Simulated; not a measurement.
TiOF: convergence with n extra bands

The system is TiOF.

```xyz
3
Lattice="2.8625 0.0000 0.0000 0.0000 2.8625 0.0000 0.0000 0.0000 3.9352" Properties=species:S:1:pos:R:3 pbc="T T T"
Ti    0.0000    0.0000    0.0000
F     0.0000    0.0000    1.9676
O     1.4312    1.4312    0.0000
```

The cell comes from a database or a generator and needn't be the stable form of this composition.

| Quantity | Value |
| --- | --- |
| Program | unnamed code |
| Task | convergence study |
| Functional | LDA |
| Potentials or basis | JTH PAW |
| Cutoff | 1500 eV (not typed: the program's choice for these potentials) |
| k mesh | 8 × 8 × 6 |
| Occupations | gaussian, width 0.1 eV |
| Spin | no spin polarisation |

These are the settings of the first run; the series varies n extra bands, with any setting tied to it.

Hardware: 2 threads of Arm Neoverse V2, with other jobs on the host.

| n extra bands | energy less the tightest run, at zero smearing (meV/atom) | SCF cycles | CPU time (s) | peak memory (GiB) |
| --- | --- | --- | --- | --- |
| 1 | 0.00 | 10 | 10 | 0.44 |
| 2 | 0.00 | 10 | 9.5 | 0.44 |
| 4 | 0.00 | 9 | 9.9 | 0.45 |
| 8 | 0.00 | 8 | 11 | 0.48 |
| 16 | 0.00 | 8 | 13 | 0.54 |
| 32 | 0.00 | 8 | 18 | 0.65 |

Against the tightest run, the energy stays within 1 meV/atom from 1 on. The tightest run that finished is the yardstick and may itself not be fully converged.

Caveat, for the tightest run too: an odd number of electrons without spin polarisation forces a metal; a magnetic or distorted state may lie lower.
